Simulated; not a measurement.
# Ionising neptunium step by step, Np to Np²³⁺

Aim: the successive ionisation energies of neptunium, each ion in the ground configuration that NIST lists, set against the tabulated values. Each value is a difference of total energies (Δ-SCF).

Program: a radial shooting solver on a logarithmic mesh, Libxc functionals. Level of theory: Dirac Kohn-Sham, PBE, spin-unpolarised, spherical densities, point nucleus; open shells are shared between the two j in proportion to 2j + 1. These are calculated values, not measurements, unless marked.

**The experiment to reproduce.**

From NIST Atomic Spectra Database: ionisation energy of Np 6.26554 eV.

How close the calculation comes is told below.

### Step 1. The system

- element: neptunium (Z = 93)
- charges: 0 to 23
- first configuration: [Rn] 5f4 6d1 7s2
- last configuration: [Xe] 4f14 5d2

Outer shells as boxes (Hund's rule):

Np
```
[Rn] core
5f [↑ ][↑ ][↑ ][↑ ][  ][  ][  ]
6d [↑ ][  ][  ][  ][  ]
7s [↑↓]
```

Np²³⁺
```
[Xe] core
4f [↑↓][↑↓][↑↓][↑↓][↑↓][↑↓][↑↓]
5d [↑ ][↑ ][  ][  ][  ]
```

In the logs a row gives level, spin channel, occupation and eigenvalue; Etot, Ekin, Encl (electron-nucleus), Eh (Hartree) and Exc are energies, all in hartree; err is the last residual, it the number of iterations.

### Step 2. Np, [Rn] 5f4 6d1 7s2

Input:

```text
Z 93
configuration [Rn] 5f4 6d1 7s2
relativity Dirac
functional pbe,pbe
spin unpolarised
j_filling average
nucleus point
c 137.035999084
```

What it wrote:

```text
1s1/2   1   2.0000       -4370.92971775
2s1/2   1   2.0000        -819.65236900
2p1/2   1   2.0000        -790.38142816
2p3/2   1   4.0000        -641.83500467
3s1/2   1   2.0000        -207.65676518
3p1/2   1   2.0000        -194.40542253
3p3/2   1   4.0000        -160.07772317
3d3/2   1   4.0000        -139.28852864
3d5/2   1   6.0000        -132.37097998
4s1/2   1   2.0000         -53.28613096
4p1/2   1   2.0000         -47.30630690
4p3/2   1   4.0000         -38.30777878
4d3/2   1   4.0000         -28.84364548
4d5/2   1   6.0000         -27.19546781
4f5/2   1   6.0000         -14.75298775
4f7/2   1   8.0000         -14.31944436
5s1/2   1   2.0000         -11.92201895
5p1/2   1   2.0000          -9.58544149
5p3/2   1   4.0000          -7.42803314
5d3/2   1   4.0000          -4.01821075
5d5/2   1   6.0000          -3.69729942
5f5/2   1   1.7143          -0.17233140
5f7/2   1   2.2857          -0.13692915
6s1/2   1   2.0000          -1.82583284
6p1/2   1   2.0000          -1.14748388
6p3/2   1   4.0000          -0.79527390
6d3/2   1   0.4000          -0.09518888
6d5/2   1   0.6000          -0.07625392
7s1/2   1   2.0000          -0.15849974
Etot -28879.415772182823
Ekin 35664.06598450137
Encl -74803.21588302773
Eh 10748.111789224226
Exc -488.3776628806884
err 2.2575241435268546e-09
it 15
```

The top filled level is 6d5/2, -2.075 eV.

From the orbitals of this run (lengths in bohr):

```tsv
level	occupation	energy (eV)	<r>	outermost maximum (interpolated)	90 % within	nodes
6s1/2	2	-49.683	1.439	1.32	2.04	5
6p1/2	2	-31.225	1.610	1.44	2.32	4
6p3/2	4	-21.641	1.854	1.63	2.69	4
5f5/2	1.71429	-4.689	1.392	1.01	2.27	1
7s1/2	2	-4.313	4.002	3.42	5.87	6
5f7/2	2.28571	-3.726	1.443	1.03	2.37	1
6d3/2	0.4	-2.590	3.118	2.29	4.96	3
6d5/2	0.6	-2.075	3.359	2.43	5.39	3
```

The radial density on a logarithmic grid:

```tsv
r (bohr)	4πr²ρ (e/bohr)
0.000631	13.49
0.00102	25.37
0.00165	45.59
0.00266	76.22
0.00430	113.5
0.00696	141.7
0.0112	140.4
0.0182	127.0
0.0294	158.1
0.0474	176.3
0.0767	146.4
0.125	173.2
0.202	108.7
0.326	119.2
0.527	46.03
0.852	29.93
1.38	12.18
2.23	4.063
3.60	1.118
5.81	0.2435
```

### Step 3. Np⁺, [Rn] 5f4 6d1 7s1

Changes since step 2:

```diff
@@ -1,3 +1,3 @@
 Z 93
-configuration [Rn] 5f4 6d1 7s2
+configuration [Rn] 5f4 6d1 7s1
 relativity Dirac
```

What it wrote:

```text
1s1/2   1   2.0000       -4371.15690873
2s1/2   1   2.0000        -819.87829837
2p1/2   1   2.0000        -790.60751724
2p3/2   1   4.0000        -642.06090460
3s1/2   1   2.0000        -207.88222822
3p1/2   1   2.0000        -194.63091294
3p3/2   1   4.0000        -160.30317825
3d3/2   1   4.0000        -139.51397568
3d5/2   1   6.0000        -132.59641441
4s1/2   1   2.0000         -53.51166791
4p1/2   1   2.0000         -47.53184309
4p3/2   1   4.0000         -38.53331417
4d3/2   1   4.0000         -29.06916318
4d5/2   1   6.0000         -27.42098280
4f5/2   1   6.0000         -14.97845990
4f7/2   1   8.0000         -14.54491749
5s1/2   1   2.0000         -12.14749149
5p1/2   1   2.0000          -9.81092714
5p3/2   1   4.0000          -7.65356075
5d3/2   1   4.0000          -4.24376279
5d5/2   1   6.0000          -3.92286773
5f5/2   1   1.7143          -0.39767738
5f7/2   1   2.2857          -0.36204956
6s1/2   1   2.0000          -2.05233129
6p1/2   1   2.0000          -1.37411003
6p3/2   1   4.0000          -1.02137962
6d3/2   1   0.4000          -0.30395728
6d5/2   1   0.6000          -0.28125609
7s1/2   1   1.0000          -0.34718874
Etot -28879.164889728494
Ekin 35663.691155016495
Encl -74781.89715834662
Eh 10727.269382667639
Exc -488.22826906601216
err 1.3662896802986463e-08
it 15
```

E(Np⁺) − E(Np) = 6.827 eV. The top filled level is 6d5/2, -7.653 eV.

### Step 4. Np²⁺, [Rn] 5f5

Changes since step 3:

```diff
@@ -1,3 +1,3 @@
 Z 93
-configuration [Rn] 5f4 6d1 7s1
+configuration [Rn] 5f5
 relativity Dirac
```

What it wrote:

```text
1s1/2   1   2.0000       -4371.26876333
2s1/2   1   2.0000        -819.98037402
2p1/2   1   2.0000        -790.71189143
2p3/2   1   4.0000        -642.16301139
3s1/2   1   2.0000        -207.97228226
3p1/2   1   2.0000        -194.72166987
3p3/2   1   4.0000        -160.39304707
3d3/2   1   4.0000        -139.60492770
3d5/2   1   6.0000        -132.68692259
4s1/2   1   2.0000         -53.60292877
4p1/2   1   2.0000         -47.62314104
4p3/2   1   4.0000         -38.62496879
4d3/2   1   4.0000         -29.16069475
4d5/2   1   6.0000         -27.51255687
4f5/2   1   6.0000         -15.06877404
4f7/2   1   8.0000         -14.63528722
5s1/2   1   2.0000         -12.24034548
5p1/2   1   2.0000          -9.90482248
5p3/2   1   4.0000          -7.75082872
5d3/2   1   4.0000          -4.34687292
5d5/2   1   6.0000          -4.02787368
5f5/2   1   2.1429          -0.54029741
5f7/2   1   2.8571          -0.50722084
6s1/2   1   2.0000          -2.20546401
6p1/2   1   2.0000          -1.53930780
6p3/2   1   4.0000          -1.20014333
Etot -28878.789364168788
Ekin 35662.77177177498
Encl -74770.9690188962
Eh 10717.725863015581
Exc -488.3179800631484
err 1.430029471994738e-08
it 15
```

E(Np²⁺) − E(Np⁺) = 10.219 eV. Highest occupied level: 5f7/2 at -13.802 eV.

### Step 5. Np³⁺, [Rn] 5f4

Changes since step 4:

```diff
@@ -1,3 +1,3 @@
 Z 93
-configuration [Rn] 5f5
+configuration [Rn] 5f4 7s0 6d0
 relativity Dirac
```

What it wrote:

```text
1s1/2   1   2.0000       -4371.77819768
2s1/2   1   2.0000        -820.49877192
2p1/2   1   2.0000        -791.22827275
2p3/2   1   4.0000        -642.68135335
3s1/2   1   2.0000        -208.49963434
3p1/2   1   2.0000        -195.24849492
3p3/2   1   4.0000        -160.92048572
3d3/2   1   4.0000        -140.13173929
3d5/2   1   6.0000        -133.21404745
4s1/2   1   2.0000         -54.12865251
4p1/2   1   2.0000         -48.14883742
4p3/2   1   4.0000         -39.15025031
4d3/2   1   4.0000         -29.68610911
4d5/2   1   6.0000         -28.03789603
4f5/2   1   6.0000         -15.59511337
4f7/2   1   8.0000         -15.16156135
5s1/2   1   2.0000         -12.76323962
5p1/2   1   2.0000         -10.42670782
5p3/2   1   4.0000          -8.26947578
5d3/2   1   4.0000          -4.86015225
5d5/2   1   6.0000          -4.53939740
5f5/2   1   1.7143          -1.00779582
5f7/2   1   2.2857          -0.97093022
6s1/2   1   2.0000          -2.66832311
6p1/2   1   2.0000          -1.98485702
6p3/2   1   4.0000          -1.62169020
7s1/2   1   0.0000          -0.81523422
6d3/2   1   0.0000          -0.84512249
6d5/2   1   0.0000          -0.81335060
Etot -28878.041336453734
Ekin 35662.45067280551
Encl -74723.90942317838
Eh 10671.204399945298
Exc -487.7869860261652
err 1.3106839504977273e-08
it 15
```

Ionisation energy of Np²⁺: 20.355 eV. Highest occupied level: 5f7/2 at -26.420 eV.

### Step 6. Np⁴⁺, [Rn] 5f3

Changes since step 5:

```diff
@@ -1,3 +1,3 @@
 Z 93
-configuration [Rn] 5f4 7s0 6d0
+configuration [Rn] 5f3 7s0 6d0
 relativity Dirac
```

What it wrote:

```text
1s1/2   1   2.0000       -4372.36407833
2s1/2   1   2.0000        -821.09621291
2p1/2   1   2.0000        -791.82307607
2p3/2   1   4.0000        -643.27871943
3s1/2   1   2.0000        -209.10883841
3p1/2   1   2.0000        -195.85703693
3p3/2   1   4.0000        -161.52973941
3d3/2   1   4.0000        -140.74024071
3d5/2   1   6.0000        -133.82294563
4s1/2   1   2.0000         -54.73433381
4p1/2   1   2.0000         -48.75449361
4p3/2   1   4.0000         -39.75505143
4d3/2   1   4.0000         -30.29110522
4d5/2   1   6.0000         -28.64270112
4f5/2   1   6.0000         -16.20138352
4f7/2   1   8.0000         -15.76769737
5s1/2   1   2.0000         -13.36181217
5p1/2   1   2.0000         -11.02361777
5p3/2   1   4.0000          -8.86108978
5d3/2   1   4.0000          -5.44362967
5d5/2   1   6.0000          -5.12023613
5f5/2   1   1.2857          -1.53733112
5f7/2   1   1.7143          -1.49674827
6s1/2   1   2.0000          -3.18138489
6p1/2   1   2.0000          -2.47712679
6p3/2   1   4.0000          -2.08574348
7s1/2   1   0.0000          -1.13486537
6d3/2   1   0.0000          -1.23897984
6d5/2   1   0.0000          -1.19867743
Etot -28876.795387427723
Ekin 35661.753366418096
Encl -74669.83540798185
Eh 10618.432171869348
Exc -487.1455177333107
err 9.445944904550823e-09
it 15
```

Ionisation energy of Np³⁺: 33.904 eV. 5f7/2 is the highest filled level (-40.729 eV).

### Step 7. Np⁵⁺, [Rn] 5f2

Changes since step 6:

```diff
@@ -1,3 +1,3 @@
 Z 93
-configuration [Rn] 5f3 7s0 6d0
+configuration [Rn] 5f2
 relativity Dirac
```

What it wrote:

```text
1s1/2   1   2.0000       -4373.01207447
2s1/2   1   2.0000        -821.75788271
2p1/2   1   2.0000        -792.48159044
2p3/2   1   4.0000        -643.94029671
3s1/2   1   2.0000        -209.78455936
3p1/2   1   2.0000        -196.53200006
3p3/2   1   4.0000        -162.20544743
3d3/2   1   4.0000        -141.41513837
3d5/2   1   6.0000        -134.49830021
4s1/2   1   2.0000         -55.40433209
4p1/2   1   2.0000         -49.42447333
4p3/2   1   4.0000         -40.42367455
4d3/2   1   4.0000         -30.95998425
4d5/2   1   6.0000         -29.31125200
4f5/2   1   6.0000         -16.87184703
4f7/2   1   8.0000         -16.43794783
5s1/2   1   2.0000         -14.01961895
5p1/2   1   2.0000         -11.67908828
5p3/2   1   4.0000          -9.50915977
5d3/2   1   4.0000          -6.08102826
5d5/2   1   6.0000          -5.75419150
5f5/2   1   0.8571          -2.11575679
5f7/2   1   1.1429          -2.07147695
6s1/2   1   2.0000          -3.73187769
6p1/2   1   2.0000          -3.00490497
6p3/2   1   4.0000          -2.58278857
Etot -28874.996810077882
Ekin 35660.59933133413
Encl -74610.05975770518
Eh 10560.880387575087
Exc -486.41677128192043
err 1.8127819634107556e-08
it 14
```

E(Np⁵⁺) − E(Np⁴⁺) = 48.942 eV. The top filled level is 5f7/2, -56.368 eV.

### Step 8. Np⁶⁺, [Rn] 5f1

Changes since step 7:

```diff
@@ -1,3 +1,3 @@
 Z 93
-configuration [Rn] 5f2
+configuration [Rn] 5f1
 relativity Dirac
```

What it wrote:

```text
1s1/2   1   2.0000       -4373.71445135
2s1/2   1   2.0000        -822.47578803
2p1/2   1   2.0000        -793.19587931
2p3/2   1   4.0000        -644.65809253
3s1/2   1   2.0000        -210.51848039
3p1/2   1   2.0000        -197.26509338
3p3/2   1   4.0000        -162.93927300
3d3/2   1   4.0000        -142.14814566
3d5/2   1   6.0000        -135.23180894
4s1/2   1   2.0000         -56.13007378
4p1/2   1   2.0000         -50.15020606
4p3/2   1   4.0000         -41.14749833
4d3/2   1   4.0000         -31.68412533
4d5/2   1   6.0000         -30.03491066
4f5/2   1   6.0000         -17.59786160
4f7/2   1   8.0000         -17.16366212
5s1/2   1   2.0000         -14.72743274
5p1/2   1   2.0000         -12.38387808
5p3/2   1   4.0000         -10.20440868
5d3/2   1   4.0000          -6.76329322
5d5/2   1   6.0000          -6.43227591
5f5/2   1   0.4286          -2.73581472
5f7/2   1   0.5714          -2.68783346
6s1/2   1   2.0000          -4.31326316
6p1/2   1   2.0000          -3.56253094
6p3/2   1   4.0000          -3.10805039
Etot -28872.60062832363
Ekin 35658.92924859378
Encl -74545.29068655195
Eh 10499.375024229306
Exc -485.61421459476594
err 1.276951678701639e-08
it 14
```

E(Np⁶⁺) − E(Np⁵⁺) = 65.203 eV. The top filled level is 5f7/2, -73.140 eV.

### Step 9. Np⁷⁺, [Hg] 5f1 6p5

Changes since step 8:

```diff
@@ -1,3 +1,3 @@
 Z 93
-configuration [Rn] 5f1
+configuration [Hg] 5f1 6p5
 relativity Dirac
```

What it wrote:

```text
1s1/2   1   2.0000       -4374.34528970
2s1/2   1   2.0000        -823.09742874
2p1/2   1   2.0000        -793.81929878
2p3/2   1   4.0000        -645.27978618
3s1/2   1   2.0000        -211.13394744
3p1/2   1   2.0000        -197.88106493
3p3/2   1   4.0000        -163.55442824
3d3/2   1   4.0000        -142.76386271
3d5/2   1   6.0000        -135.84725982
4s1/2   1   2.0000         -56.74075729
4p1/2   1   2.0000         -50.76096107
4p3/2   1   4.0000         -41.75718900
4d3/2   1   4.0000         -32.29379172
4d5/2   1   6.0000         -30.64423130
4f5/2   1   6.0000         -18.20718840
4f7/2   1   8.0000         -17.77282727
5s1/2   1   2.0000         -15.32559458
5p1/2   1   2.0000         -12.98101834
5p3/2   1   4.0000         -10.79820212
5d3/2   1   4.0000          -7.35226090
5d5/2   1   6.0000          -7.01965090
5f5/2   1   0.4286          -3.29544392
5f7/2   1   0.5714          -3.24558009
6s1/2   1   2.0000          -4.85107614
6p1/2   1   1.6667          -4.08483560
6p3/2   1   3.3333          -3.60764550
Etot -28869.088626358873
Ekin 35655.11003345848
Encl -74486.49746435077
Eh 10447.28018461326
Exc -484.98138007983783
err 1.0854448946100934e-08
it 14
```

Ionisation energy of Np⁶⁺: 95.566 eV. The top filled level is 5f7/2, -88.317 eV.

### Step 10. Np⁸⁺, [Hg] 5f1 6p4

Changes since step 9:

```diff
@@ -1,3 +1,3 @@
 Z 93
-configuration [Hg] 5f1 6p5
+configuration [Hg] 5f1 6p4
 relativity Dirac
```

What it wrote:

```text
1s1/2   1   2.0000       -4375.00174540
2s1/2   1   2.0000        -823.74346209
2p1/2   1   2.0000        -794.46734937
2p3/2   1   4.0000        -645.92588073
3s1/2   1   2.0000        -211.77296258
3p1/2   1   2.0000        -198.52065676
3p3/2   1   4.0000        -164.19308201
3d3/2   1   4.0000        -143.40316654
3d5/2   1   6.0000        -136.48625917
4s1/2   1   2.0000         -57.37418118
4p1/2   1   2.0000         -51.39446763
4p3/2   1   4.0000         -42.38945185
4d3/2   1   4.0000         -32.92603140
4d5/2   1   6.0000         -31.27606839
4f5/2   1   6.0000         -18.83905234
4f7/2   1   8.0000         -18.40450264
5s1/2   1   2.0000         -15.94448374
5p1/2   1   2.0000         -13.59870937
5p3/2   1   4.0000         -11.41197101
5d3/2   1   4.0000          -7.96046272
5d5/2   1   6.0000          -7.62602421
5f5/2   1   0.4286          -3.87281070
5f7/2   1   0.5714          -3.82103746
6s1/2   1   2.0000          -5.40252223
6p1/2   1   1.3333          -4.62039976
6p3/2   1   2.6667          -4.11993795
Etot -28865.06291705316
Ekin 35650.7356404052
Encl -74425.30173390952
Eh 10393.83764307396
Exc -484.3344666227921
err 9.140326637933604e-09
it 14
```

Ionisation energy of Np⁷⁺: 109.55 eV. The top filled level is 5f7/2, -103.98 eV.

### Step 11. Np⁹⁺, [Hg] 5f1 6p3

Changes since step 10:

```diff
@@ -1,3 +1,3 @@
 Z 93
-configuration [Hg] 5f1 6p4
+configuration [Hg] 5f1 6p3
 relativity Dirac
```

What it wrote:

```text
1s1/2   1   2.0000       -4375.68292722
2s1/2   1   2.0000        -824.41294790
2p1/2   1   2.0000        -795.13909975
2p3/2   1   4.0000        -646.59543589
3s1/2   1   2.0000        -212.43455222
3p1/2   1   2.0000        -199.18289795
3p3/2   1   4.0000        -164.85425886
3d3/2   1   4.0000        -144.06508504
3d5/2   1   6.0000        -137.14783342
4s1/2   1   2.0000         -58.02934581
4p1/2   1   2.0000         -52.04972646
4p3/2   1   4.0000         -43.04328210
4d3/2   1   4.0000         -33.57983982
4d5/2   1   6.0000         -31.92941571
4f5/2   1   6.0000         -19.49244822
4f7/2   1   8.0000         -19.05768231
5s1/2   1   2.0000         -16.58304801
5p1/2   1   2.0000         -14.23589157
5p3/2   1   4.0000         -12.04463024
5d3/2   1   4.0000          -8.58679334
5d5/2   1   6.0000          -8.25028434
5f5/2   1   0.4286          -4.46683694
5f7/2   1   0.5714          -4.41311563
6s1/2   1   2.0000          -5.96641024
6p1/2   1   1.0000          -5.16807474
6p3/2   1   2.0000          -4.64379104
Etot -28860.51119602653
Ekin 35645.790470990556
Encl -74361.78457226828
Eh 10339.160746352429
Exc -483.67784110122966
err 6.960479452515423e-09
it 14
```

Removing an electron from Np⁸⁺ costs 123.86 eV. 5f7/2 is the highest filled level (-120.09 eV).

### Step 12. Np¹⁰⁺, [Hg] 5f1 6p2

Changes since step 11:

```diff
@@ -1,3 +1,3 @@
 Z 93
-configuration [Hg] 5f1 6p3
+configuration [Hg] 5f1 6p2 7s0 6d0
 relativity Dirac
```

What it wrote:

```text
1s1/2   1   2.0000       -4376.38809895
2s1/2   1   2.0000        -825.10510245
2p1/2   1   2.0000        -795.83377441
2p3/2   1   4.0000        -647.28766781
3s1/2   1   2.0000        -213.11790443
3p1/2   1   2.0000        -199.86697886
3p3/2   1   4.0000        -165.53714531
3d3/2   1   4.0000        -144.74880716
3d5/2   1   6.0000        -137.83117032
4s1/2   1   2.0000         -58.70541724
4p1/2   1   2.0000         -52.72590395
4p3/2   1   4.0000         -43.71784147
4d3/2   1   4.0000         -34.25437890
4d5/2   1   6.0000         -32.60343383
4f5/2   1   6.0000         -20.16653772
4f7/2   1   8.0000         -19.73152740
5s1/2   1   2.0000         -17.24040513
5p1/2   1   2.0000         -14.89167271
5p3/2   1   4.0000         -12.69525341
5d3/2   1   4.0000          -9.23029591
5d5/2   1   6.0000          -8.89146498
5f5/2   1   0.4286          -5.07658450
5f7/2   1   0.5714          -5.02086747
6s1/2   1   2.0000          -6.54166122
6p1/2   1   0.6667          -5.72683878
6p3/2   1   1.3333          -5.17822745
7s1/2   1   0.0000          -3.43666786
6d3/2   1   0.0000          -4.02344410
6d5/2   1   0.0000          -3.94026639
Etot -28855.42223184095
Ekin 35640.2597593929
Encl -74296.01253333967
Eh 10283.346524521243
Exc -483.0159824154215
err 5.2062378247069156e-09
it 14
```

E(Np¹⁰⁺) − E(Np⁹⁺) = 138.48 eV. The top filled level is 5f7/2, -136.62 eV.

### Step 13. Np¹¹⁺, [Hg] 6p2

Changes since step 12:

```diff
@@ -1,3 +1,3 @@
 Z 93
-configuration [Hg] 5f1 6p2 7s0 6d0
+configuration [Hg] 6p2 7s0 5f0
 relativity Dirac
```

What it wrote:

```text
1s1/2   1   2.0000       -4377.26369664
2s1/2   1   2.0000        -825.99568530
2p1/2   1   2.0000        -796.72065506
2p3/2   1   4.0000        -648.17812926
3s1/2   1   2.0000        -214.02506950
3p1/2   1   2.0000        -200.77346748
3p3/2   1   4.0000        -166.44382741
3d3/2   1   4.0000        -145.65508404
3d5/2   1   6.0000        -138.73787726
4s1/2   1   2.0000         -59.59599892
4p1/2   1   2.0000         -53.61654061
4p3/2   1   4.0000         -44.60471616
4d3/2   1   4.0000         -35.14171210
4d5/2   1   6.0000         -33.48973978
4f5/2   1   6.0000         -21.05620063
4f7/2   1   8.0000         -20.62060308
5s1/2   1   2.0000         -18.09335295
5p1/2   1   2.0000         -15.73963270
5p3/2   1   4.0000         -13.52746344
5d3/2   1   4.0000         -10.04339692
5d5/2   1   6.0000          -9.69840032
6s1/2   1   2.0000          -7.21604970
6p1/2   1   0.6667          -6.37666305
6p3/2   1   1.3333          -5.79290802
7s1/2   1   0.0000          -3.89446818
5f5/2   1   0.0000          -5.82202441
5f7/2   1   0.0000          -5.76253566
Etot -28850.008258710975
Ekin 35635.56926096107
Encl -74215.17056661092
Eh 10211.614822593416
Exc -482.02177565454326
err 1.989694551567284e-09
it 15
```

Removing an electron from Np¹⁰⁺ costs 147.32 eV. Highest occupied level: 6p3/2 at -157.63 eV.

### Step 14. Np¹²⁺, [Hg] 6p1

Changes since step 13:

```diff
@@ -1,3 +1,3 @@
 Z 93
-configuration [Hg] 6p2 7s0 5f0
+configuration [Hg] 6p1
 relativity Dirac
```

What it wrote:

```text
1s1/2   1   2.0000       -4378.02131661
2s1/2   1   2.0000        -826.73830354
2p1/2   1   2.0000        -797.46615167
2p3/2   1   4.0000        -648.92083337
3s1/2   1   2.0000        -214.75759573
3p1/2   1   2.0000        -201.50685909
3p3/2   1   4.0000        -167.17575308
3d3/2   1   4.0000        -146.38805206
3d5/2   1   6.0000        -139.47038782
4s1/2   1   2.0000         -60.31880420
4p1/2   1   2.0000         -54.33947846
4p3/2   1   4.0000         -45.32550122
4d3/2   1   4.0000         -35.86250116
4d5/2   1   6.0000         -34.20984495
4f5/2   1   6.0000         -21.77655257
4f7/2   1   8.0000         -21.34062998
5s1/2   1   2.0000         -18.79165303
5p1/2   1   2.0000         -16.43581118
5p3/2   1   4.0000         -14.21671890
5d3/2   1   4.0000         -10.72373019
5d5/2   1   6.0000         -10.37582501
6s1/2   1   2.0000          -7.81613287
6p1/2   1   0.3333          -6.96017650
6p3/2   1   0.6667          -6.35142640
Etot -28843.73813017059
Ekin 35628.78135629239
Encl -74144.48663660501
Eh 10153.301040689286
Exc -481.33389054725484
err 2.122970260532484e-09
it 15
```

E(Np¹²⁺) − E(Np¹¹⁺) = 170.62 eV. 6p3/2 is the highest filled level (-172.83 eV).

(Continued in part 2 of 2.)

Run times: 24 timed runs behind this needed 0.19 to 4 s of wall time each (median 0.22 s), on one thread (processor not recorded).
